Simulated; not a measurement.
# GeP₂H+ (quintet): correlated methods under varied settings

Aim: run GeP₂H+ (quintet) at one geometry under a spread of methods and options, and see what each costs and gives.

Program: an electronic-structure code, Gaussian basis. Level of theory: the settings change from run to run. These are calculated values, not measurements.

25 further runs of the same task are left out: 12 that didn't finish, 13 set aside as unsound or not needed. Runs told in other sessions of the task aren't counted.

## 1. The geometry

The geometry is a PBE0/def2-TZVP stationary point (not a proven minimum) of the parent state, kept for this charge and spin. No spin-orbit coupling is included. The filled d shell of Ge may be among the frozen orbitals whatever the setting's name suggests.

4 atoms, charge 1, spin multiplicity 5.

Atoms are counted from 1 here; the program's logs count them from 0.

Bond lengths: P1–Ge2 2.188 Å, P1–H4 1.424 Å, Ge2–P3 2.289 Å. Angles: Ge2–P1–H4 96.8°, P1–Ge2–P3 109.9°.

## 2. HF (ROHF)/cc-pVDZ

Contents of in.yaml:

```yaml
crystal:
  periodic: [false, false, false]
  atoms:
    - {symbol: P, position_ang: [0.000000, -0.744588, 1.759041]}
    - {symbol: Ge, position_ang: [0.000000, 0.588281, 0.024091]}
    - {symbol: P, position_ang: [0.000000, -0.643960, -1.905161]}
    - {symbol: H, position_ang: [0.000000, 0.273623, 2.754085]}
basis:
  gaussian: {orbitals: cc-pVDZ}
total_charge: 1
magnetization: {spin_polarized: false, initial_magnetization: 4}
hamiltonian: {xc: hf}
accuracy: high
output: {orbitals: {seedname: orbitals}}
```

Launch:

```
$ dft run in.yaml --threads 1 --pin off --events-out ev --progress --plain --max-ram 2393MiB
```

What it wrote:

```text
Functional definition: HF
  name "HF"
  cite "Fock, Z. Phys. 61, 126 (1930) doi:10.1007/BF01340294"
  parent pbe
  exchange = exact_x
  correlation = 0
1421 factors; integrals over basis functions are off by at most 4.6e-9 eV
mean field evaluation 1: about -75022.5248 eV, gradient 9.5e0 eV
mean field evaluation 2: about -75022.5605 eV, gradient 9.5e0 eV
mean field evaluation 4: about -75023.3897 eV, gradient 2.2e0 eV
mean field evaluation 8: about -75023.4429 eV, gradient 2.6e-1 eV
mean field evaluation 16: about -75023.4448 eV, gradient 1.8e-8 eV
mean field evaluation 32: about -75021.5045 eV, gradient 5.8e0 eV
mean field evaluation 64: about -75022.0980 eV, gradient 5.6e-6 eV
mean field evaluation 96: about -75008.8197 eV, gradient 8.5e0 eV
mean field -75023.44480301 eV, -2757.0607437932 hartree, gradient 2.0e-8 eV, S^2 6.000000; 4 other end points of the search recorded, 0 dependent functions left out
reference -75023.44480301 eV, -2757.0607437932 hartree; 33, 29 occupied and 35, 39 virtual orbitals, 1421 factors
Total energy: -75023.44480301 eV, -2757.0607437932 hartree
```

Run time: 7 s. Hardware: 1 thread of Intel Xeon Platinum 8488C, shared host.

## 3. MP2 on ROHF/cc-pVDZ

Edit in.yaml of step 2 so:

```diff
@@ -11,4 +11,4 @@
 magnetization: {spin_polarized: false, initial_magnetization: 4}
-hamiltonian: {xc: hf}
-accuracy: high
-output: {orbitals: {seedname: orbitals}}
+correlation: {method: mp2, electrons: valence}
+scf: {lower_state_search: off}
+output: {forces: true}
```

The command is unchanged.

What it wrote:

```text
Functional definition: HF
  name "HF"
  cite "Fock, Z. Phys. 61, 126 (1930) doi:10.1007/BF01340294"
  parent pbe
  exchange = exact_x
  correlation = 0
these checks for a lower state are left out or cut short: starts, cluster_reference, orbital_swaps, neighbouring_geometries, increment
759 factors; integrals over basis functions are off by at most 8.3e-4 eV
mean field evaluation 1: about -75022.5532 eV, gradient 9.5e0 eV
mean field evaluation 2: about -75022.5612 eV, gradient 9.5e0 eV
mean field evaluation 4: about -75023.3897 eV, gradient 2.2e0 eV
mean field evaluation 8: about -75023.4446 eV, gradient 3.4e-3 eV
mean field -75023.44462299 eV, -2757.0607371778 hartree, gradient 5.0e-6 eV, S^2 6.000000; 0 other end points of the search recorded, 0 dependent functions left out
19 core orbitals not correlated: weight in the atoms' cores, before any rotation towards them, 1.000 or more for the frozen orbitals, at most 0.000 for the correlated occupied ones
reference -75023.44462299 eV, -2757.0607371778 hartree; 14, 10 occupied and 35, 39 virtual orbitals, 759 factors
second order -6.71182722 eV of doubles, -0.15298642 eV of singles
the calculation of the forces begins
Total energy: -75030.30943663 eV, -2757.3130144258 hartree
Atom 0 at     0.000000    -0.744588     1.759041 Å, force     0.000000    -1.348848     1.748522 eV/Å
Atom 1 at     0.000000     0.588281     0.024091 Å, force    -0.000000     1.885955    -0.670291 eV/Å
Atom 2 at     0.000000    -0.643960    -1.905161 Å, force    -0.000000    -0.611473    -1.126652 eV/Å
Atom 3 at     0.000000     0.273623     2.754085 Å, force     0.000000     0.074366     0.048421 eV/Å
Dipole moment:     0.000000     0.102774     0.152516 e Å
Checks for a lower state left out: starts, cluster_reference, orbital_swaps, neighbouring_geometries, increment
```

Run time: 3.1 s. Hardware: 1 thread of Intel Xeon Platinum 8488C, shared host.

## 4. BCCD(T) on UHF/cc-pVDZ

Edit in.yaml of step 3 so:

```diff
@@ -10,5 +10,3 @@
 total_charge: 1
-magnetization: {spin_polarized: false, initial_magnetization: 4}
-correlation: {method: mp2, electrons: valence}
-scf: {lower_state_search: off}
-output: {forces: true}
+magnetization: {spin_polarized: true, initial_magnetization: 4}
+correlation: {method: bccd_t, electrons: outside_noble_gas}
```

Same command.

What it wrote:

```text
Functional definition: HF
  name "HF"
  cite "Fock, Z. Phys. 61, 126 (1930) doi:10.1007/BF01340294"
  parent pbe
  exchange = exact_x
  correlation = 0
759 factors; integrals over basis functions are off by at most 8.3e-4 eV
mean field evaluation 1: about -75022.5768 eV, gradient 8.6e0 eV
mean field evaluation 2: about -75022.5851 eV, gradient 8.6e0 eV
mean field evaluation 4: about -75023.6300 eV, gradient 1.8e0 eV
mean field evaluation 8: about -75023.7125 eV, gradient 1.8e-1 eV
mean field evaluation 16: about -75023.4317 eV, gradient 3.4e0 eV
mean field evaluation 32: about -75022.7009 eV, gradient 1.7e-1 eV
mean field evaluation 64: about -75021.5159 eV, gradient 1.9e-1 eV
mean field evaluation 96: about -75021.5751 eV, gradient 1.2e-3 eV
mean field evaluation 128: about -75020.5632 eV, gradient 9.1e-4 eV
mean field evaluation 160: about -75021.5700 eV, gradient 2.1e-1 eV
mean field evaluation 192: about -75021.5484 eV, gradient 2.2e0 eV
mean field evaluation 224: about -75020.5515 eV, gradient 4.1e-2 eV
mean field -75023.71496520 eV, -2757.0706720707 hartree, gradient 1.7e-6 eV, S^2 6.038870; 7 other end points of the search recorded, 0 dependent functions left out
determinant -75023.71496520 eV, -2757.0706720707 hartree, with singles and doubles -75031.08456888 eV, -2757.3415000107 hartree
determinant -75022.70259775 eV, -2757.0334682529 hartree, with singles and doubles -75030.27767993 eV, -2757.3118473887 hartree
determinant -75021.57509262 eV, -2756.9920332038 hartree, with singles and doubles -75029.28423757 eV, -2757.2753390551 hartree
determinant -75021.50809758 eV, -2756.9895711816 hartree, with singles and doubles -75028.97594855 eV, -2757.2640096427 hartree
determinant -75020.56318959 eV, -2756.9548464535 hartree, with singles and doubles -75027.44216676 eV, -2757.2076442015 hartree
24 core orbitals not correlated: weight in the atoms' cores, before any rotation towards them, 0.999 or more for the frozen orbitals, at most 0.000 for the correlated occupied ones
reference -75023.71496520 eV, -2757.0706720707 hartree; 9, 5 occupied and 35, 39 virtual orbitals, 759 factors
second order -6.03770864 eV of doubles, -0.00000000 eV of singles
cycle   1  -7.35714508 eV  change    1.2e-2 eV  update   1.2e-2
cycle   2  -7.35599975 eV  change    1.1e-3 eV  update   3.4e-3
cycle   3  -7.35453894 eV  change    1.5e-3 eV  update   2.2e-3
cycle   4  -7.35427030 eV  change    2.7e-4 eV  update   1.4e-3
cycle   5  -7.35509715 eV  change   -8.3e-4 eV  update   8.6e-4
cycle   6  -7.35508891 eV  change    8.2e-6 eV  update   5.1e-4
cycle   7  -7.35505968 eV  change    2.9e-5 eV  update   2.9e-4
cycle   8  -7.35505320 eV  change    6.5e-6 eV  update   1.4e-4
cycle   9  -7.35503952 eV  change    1.4e-5 eV  update   6.2e-5
cycle  10  -7.35504322 eV  change   -3.7e-6 eV  update   2.7e-5
cycle  11  -7.35504809 eV  change   -4.9e-6 eV  update   1.2e-5
perturbative correction -0.30083732 eV, -0.0110555678 hartree
Total energy: -75031.37085061 eV, -2757.3520206702 hartree
```

Run time: 12 s. Hardware: 1 thread of Intel Xeon Platinum 8488C, shared host.

From the report: ⟨S²⟩ of the determinant 6.039 (pure quintet: 6.00); correlation -7.6559 eV; largest double amplitude 0.05.

## 5. CASCI(8,6)/STO-3G

Edit in.yaml of step 4 so:

```diff
@@ -8,5 +8,5 @@
 basis:
-  gaussian: {orbitals: cc-pVDZ}
+  gaussian: {orbitals: STO-3G}
 total_charge: 1
-magnetization: {spin_polarized: true, initial_magnetization: 4}
-correlation: {method: bccd_t, electrons: outside_noble_gas}
+magnetization: {spin_polarized: false, initial_magnetization: 4}
+correlation: {active_space: {window: {electrons: 8, orbitals: 6}, fixed_orbitals: true}}
```

Launched as before.

What it wrote:

```text
Functional definition: HF
  name "HF"
  cite "Fock, Z. Phys. 61, 126 (1930) doi:10.1007/BF01340294"
  parent pbe
  exchange = exact_x
  correlation = 0
378 factors; integrals over basis functions are off by at most 1.4e-5 eV
mean field evaluation 1: about -74175.7374 eV, gradient 6.9e0 eV
mean field evaluation 2: about -74175.7556 eV, gradient 6.9e0 eV
mean field evaluation 4: about -74176.3315 eV, gradient 1.7e0 eV
mean field evaluation 8: about -74176.3645 eV, gradient 2.7e-3 eV
mean field evaluation 16: about -74174.0854 eV, gradient 2.7e0 eV
mean field evaluation 32: about -74176.2276 eV, gradient 1.5e0 eV
mean field -74176.36449596 eV, -2725.9311166810 hartree, gradient 2.6e-6 eV, S^2 6.000000; 5 other end points of the search recorded, 0 dependent functions left out
reference -74176.36449596 eV, -2725.9311166810 hartree; 33, 29 occupied and 4, 8 virtual orbitals, 378 factors
state -74176.36491632 eV, -2725.9311321289 hartree
Total energy: -74176.36491632 eV, -2725.9311321289 hartree
```

It took 0.99 s on 1 thread of Intel Xeon Platinum 8488C, shared host.

From the report: 7 determinants; active occupations 2.00, 2.00, 1.00, 1.00, 1.00, 1.00.

## 6. CCSD(T) on UHF/6-31G

Contents of in.yaml:

```yaml
crystal:
  periodic: [false, false, false]
  atoms:
    - {symbol: P, position_ang: [0.000000, -0.744588, 1.759041]}
    - {symbol: Ge, position_ang: [0.000000, 0.588281, 0.024091]}
    - {symbol: P, position_ang: [0.000000, -0.643960, -1.905161]}
    - {symbol: H, position_ang: [0.000000, 0.273623, 2.754085]}
basis:
  gaussian: {orbitals: 6-31G}
total_charge: 1
magnetization: {spin_polarized: true, initial_magnetization: 4}
correlation: {method: ccsd_t, electrons: valence}
scf: {omitted_lower_state_checks: [cluster_reference]}
```

The command is unchanged.

What it wrote:

```text
Functional definition: HF
  name "HF"
  cite "Fock, Z. Phys. 61, 126 (1930) doi:10.1007/BF01340294"
  parent pbe
  exchange = exact_x
  correlation = 0
these checks for a lower state are left out or cut short: cluster_reference
562 factors; integrals over basis functions are off by at most 2.5e-4 eV
mean field evaluation 1: about -75011.3781 eV, gradient 8.1e0 eV
mean field evaluation 2: about -75011.4638 eV, gradient 8.2e0 eV
mean field evaluation 4: about -75012.3828 eV, gradient 1.7e0 eV
mean field evaluation 8: about -75012.4504 eV, gradient 1.2e-1 eV
mean field evaluation 16: about -75011.1737 eV, gradient 5.9e0 eV
mean field evaluation 32: about -75012.4404 eV, gradient 4.1e-1 eV
mean field evaluation 64: about -75012.4496 eV, gradient 2.6e-1 eV
mean field -75012.45111632 eV, -2756.6567332591 hartree, gradient 2.7e-6 eV, S^2 6.033306; 10 other end points of the search recorded, 0 dependent functions left out
19 core orbitals not correlated: weight in the atoms' cores, before any rotation towards them, 1.000 or more for the frozen orbitals, at most 0.000 for the correlated occupied ones
reference -75012.45111632 eV, -2756.6567332591 hartree; 14, 10 occupied and 24, 28 virtual orbitals, 562 factors
second order -6.95966205 eV of doubles, -0.00000000 eV of singles
cycle   1  -7.01222827 eV  change   -5.3e-2 eV  update   9.4e-2
cycle   2  -7.39404073 eV  change   -3.8e-1 eV  update   4.2e-2
cycle   3  -7.43221477 eV  change   -3.8e-2 eV  update   2.0e-2
cycle   4  -7.42668985 eV  change    5.5e-3 eV  update   8.0e-3
cycle   5  -7.43159909 eV  change   -4.9e-3 eV  update   3.1e-3
cycle   6  -7.42971565 eV  change    1.9e-3 eV  update   1.5e-3
cycle   7  -7.42990224 eV  change   -1.9e-4 eV  update   8.6e-4
cycle   8  -7.43057069 eV  change   -6.7e-4 eV  update   4.8e-4
cycle   9  -7.43027166 eV  change    3.0e-4 eV  update   2.5e-4
cycle  10  -7.43038579 eV  change   -1.1e-4 eV  update   1.3e-4
cycle  11  -7.43032714 eV  change    5.9e-5 eV  update   6.6e-5
cycle  12  -7.43034651 eV  change   -1.9e-5 eV  update   2.5e-5
perturbative correction -0.15258014 eV, -0.0056072166 hartree
Total energy: -75020.03404296 eV, -2756.9354006735 hartree
Checks for a lower state left out: cluster_reference
```

Run time: 4.8 s. Hardware: 1 thread of Intel Xeon Platinum 8488C, shared host.

From the report: ⟨S²⟩ of the determinant 6.033 (pure quintet: 6.00); correlation -7.5829 eV; T1 0.022; largest double amplitude 0.06.

[end of part 1 of 2]
